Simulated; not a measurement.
# CH₈BNSi: a spread of methods and bases, part 2 of 2

Gaussian basis; the settings change from run to run. The steps go on from the part before.

## Step 9: SVWN5/cc-pVTZ

in.yaml reads:

```yaml
crystal:
  periodic: [false, false, false]
  atoms:
    - {symbol: B, position_ang: [-1.298538, 0.828187, -0.681987]}
    - {symbol: Si, position_ang: [0.583634, 0.465976, -0.277890]}
    - {symbol: C, position_ang: [1.248452, -0.120273, 1.370587]}
    - {symbol: N, position_ang: [-0.769948, -0.700574, -0.818617]}
    - {symbol: H, position_ang: [-1.582616, 1.316677, -1.737627]}
    - {symbol: H, position_ang: [-2.026963, 0.965264, 0.261034]}
    - {symbol: H, position_ang: [1.638258, 0.331381, -1.322809]}
    - {symbol: H, position_ang: [0.438375, -0.206636, 2.098478]}
    - {symbol: H, position_ang: [1.960010, 0.611882, 1.762262]}
    - {symbol: H, position_ang: [1.765400, -1.079552, 1.293814]}
    - {symbol: H, position_ang: [-0.738920, -1.092423, -1.748567]}
    - {symbol: H, position_ang: [-1.140144, -1.375110, -0.164376]}
basis:
  gaussian: {orbitals: cc-pVTZ}
hamiltonian: {xc: {name: SVWN5}}
output: {forces: true}
```

Command:

```sh
$ dft run in.yaml --threads 2 --pin off --events-out ev --progress --plain --max-ram 4352MiB
```

Standard output, shortened:

```text
Functional definition: SVWN5
  name "SVWN5"
  cite "Dirac, Proc. Camb. Phil. Soc. 26, 376 (1930) doi:10.1017/S0305004100016108"
  cite "Slater, Phys. Rev. 81, 385 (1951) doi:10.1103/PhysRev.81.385"
  cite "Vosko, Wilk & Nusair, Can. J. Phys. 58, 1200 (1980) doi:10.1139/p80-159"
[...]
1306 factors; their error is unknown
[...]
mean field -11150.63156842 eV, -409.7781519701 hartree, gradient 9.9e-6 eV, S^2 0.000000; 0 other end points of the search recorded, 0 dependent functions left out
[...]
reference -11150.63160815 eV, -409.7781534300 hartree; 20, 20 occupied and 216, 216 virtual orbitals, 1306 factors
Total energy: -11150.63160815 eV, -409.7781534300 hartree
Atom 0 at    -1.298538     0.828187    -0.681987 Å, force     0.238473    -0.417509    -0.005459 eV/Å
Atom 1 at     0.583634     0.465976    -0.277890 Å, force    -0.159211     0.093861     0.230655 eV/Å
Atom 2 at     1.248452    -0.120273     1.370587 Å, force    -0.145250     0.056980    -0.334747 eV/Å
Atom 3 at    -0.769948    -0.700574    -0.818617 Å, force     0.042110     0.734246     0.127142 eV/Å
Atom 4 at    -1.582616     1.316677    -1.737627 Å, force    -0.001217     0.065832    -0.111269 eV/Å
Atom 5 at    -2.026963     0.965264     0.261034 Å, force    -0.049482     0.020348     0.113484 eV/Å
Atom 6 at     1.638258     0.331381    -1.322809 Å, force     0.115838    -0.049072    -0.146790 eV/Å
Atom 7 at     0.438375    -0.206636     2.098478 Å, force    -0.205490    -0.006617     0.171694 eV/Å
Atom 8 at     1.960010     0.611882     1.762262 Å, force     0.158736     0.180326     0.082898 eV/Å
Atom 9 at     1.765400    -1.079552     1.293814 Å, force     0.128518    -0.226407    -0.024370 eV/Å
Atom 10 at    -0.738920    -1.092423    -1.748567 Å, force     0.033252    -0.157928    -0.442520 eV/Å
Atom 11 at    -1.140144    -1.375110    -0.164376 Å, force    -0.156277    -0.294061     0.339282 eV/Å
Dipole moment:     0.229900    -0.657793     0.084542 e Å
```

Wall time 2.6 s (2 threads of Arm Neoverse V1, shared host).

Largest force 0.746 eV/Å, dipole 3.37 D.

## Step 10: HF/6-31G*

Options: atoms shaken by 0.03 Å, a grid of angular degree 47, the search for lower states set to light.

in.yaml reads:

```yaml
crystal:
  periodic: [false, false, false]
  atoms:
    - {symbol: B, position_ang: [-1.267757, 0.822284, -0.655642]}
    - {symbol: Si, position_ang: [0.564322, 0.510531, -0.281458]}
    - {symbol: C, position_ang: [1.283989, -0.126761, 1.351120]}
    - {symbol: N, position_ang: [-0.779140, -0.753459, -0.796557]}
    - {symbol: H, position_ang: [-1.587328, 1.300643, -1.704958]}
    - {symbol: H, position_ang: [-2.023696, 0.994190, 0.210257]}
    - {symbol: H, position_ang: [1.607624, 0.303186, -1.334498]}
    - {symbol: H, position_ang: [0.471631, -0.186743, 2.069514]}
    - {symbol: H, position_ang: [1.969002, 0.614919, 1.727296]}
    - {symbol: H, position_ang: [1.731263, -1.081516, 1.290327]}
    - {symbol: H, position_ang: [-0.770382, -1.082124, -1.718841]}
    - {symbol: H, position_ang: [-1.120932, -1.381964, -0.121538]}
basis:
  gaussian: {orbitals: "6-31G*", final_grid: {core_spheres: 20, valence_spheres: 16, degree: 47}}
hamiltonian: {xc: {name: HF}}
scf: {lower_state_search: light}
output: {forces: true}
```

Same command.

Standard output, shortened:

```text
Functional definition: HF
  name "HF"
  cite "Fock, Z. Phys. 61, 126 (1930) doi:10.1007/BF01340294"
  parent pbe
[...]
841 factors; integrals over basis functions are off by at most 8.1e-4 eV
[...]
mean field -11171.79140302 eV, -410.5557615489 hartree, gradient 8.3e-6 eV, S^2 0.000000; 0 other end points of the search recorded, 0 dependent functions left out
[...]
reference -11171.79140302 eV, -410.5557615489 hartree; 20, 20 occupied and 60, 60 virtual orbitals, 841 factors
Total energy: -11171.79140302 eV, -410.5557615489 hartree
Atom 0 at    -1.267757     0.822284    -0.655642 Å, force    -1.146096     0.238746    -1.004695 eV/Å
Atom 1 at     0.564322     0.510531    -0.281458 Å, force     1.581378    -1.509926    -0.156058 eV/Å
Atom 2 at     1.283989    -0.126761     1.351120 Å, force    -1.253896     1.250959    -0.018635 eV/Å
Atom 3 at    -0.779140    -0.753459    -0.796557 Å, force     0.621718     2.223938     0.654732 eV/Å
Atom 4 at    -1.587328     1.300643    -1.704958 Å, force     0.161163    -0.125383    -0.090236 eV/Å
Atom 5 at    -2.023696     0.994190     0.210257 Å, force    -0.453574    -0.009728     0.821993 eV/Å
Atom 6 at     1.607624     0.303186    -1.334498 Å, force    -0.199308     0.339094     0.169790 eV/Å
Atom 7 at     0.471631    -0.186743     2.069514 Å, force     0.002749    -0.004685     0.132981 eV/Å
Atom 8 at     1.969002     0.614919     1.727296 Å, force     0.456480    -0.029674     0.242143 eV/Å
Atom 9 at     1.731263    -1.081516     1.290327 Å, force     0.709986    -0.846227    -0.190627 eV/Å
Atom 10 at    -0.770382    -1.082124    -1.718841 Å, force    -0.104468    -0.769681    -0.840776 eV/Å
Atom 11 at    -1.120932    -1.381964    -0.121538 Å, force    -0.376130    -0.757435     0.279388 eV/Å
Dipole moment:     0.250936    -0.510523     0.099216 e Å
```

Wall time 0.8 s (2 threads of Arm Neoverse V1, shared host).

Largest force 2.400 eV/Å, dipole 2.77 D.

## Step 11: All runs side by side

| level | charge | multiplicity | geometry | functions | energy (eV) | time |
| --- | --- | --- | --- | --- | --- | --- |
| LC-wPBE/def2-mTZVPP | 0 | 1 | shaken | 129 | -11199.728 | 2.1 s |
| PBE0/cc-pVTZ | 0 | 1 | relaxed | 236 | -11205.755 | 6 s |
| BHLYP/x2c-TZVPPall | 0 | 1 | relaxed | 247 | -11229.430 | 38 s |
| B97/aug-pcseg-2 | 0 | 3 | shaken | 372 | -11207.144 | 60 s |
| RPBE/pcseg-2 | 0 | 1 | relaxed | 236 | -11212.911 | 3.8 s |
| PBE0/pcseg-2 | 0 | 1 | relaxed | 236 | -11206.122 | 6 s |
| RPBE/cc-pVTZ | 1 | 2 | scaled | 236 | -11205.290 | 7.5 s |
| SVWN5/cc-pVTZ | 0 | 1 | relaxed | 236 | -11150.632 | 2.6 s |
| HF/6-31G* | 0 | 1 | shaken | 80 | -11171.791 | 0.8 s |

## Step 12: Outcome

What follows sums up all 2 parts.

| quantity | value |
| --- | --- |
| runs | 9 |
| quickest | HF/6-31G*, 0.8 s |
| slowest | B97/aug-pcseg-2, 60 s |
| spread of total energies, same state and geometry | 78.8 eV |
| dipole, same state and geometry | 3.21 to 3.37 D |

In words: Run time spans a factor of 75, from HF/6-31G* to B97/aug-pcseg-2. The jobs differ in tasks and options as well as level. Total energies at one charge and spin differ by 79 eV between levels, so only differences within one level mean anything. Some of these runs are scalar-relativistic and others not, which shifts the totals of all-electron atoms past neon by eV; core potentials, where a basis has them, take the core out of the total altogether. At the PBE0-D4/def2-TZVP geometry and in the same state, runs without warnings or point charges leave forces up to 0.75 eV/Å (SVWN5/cc-pVTZ), against 24.7 eV/Å where the atoms were moved. At that geometry and state the dipole changes by 5 % between the lowest and highest value.
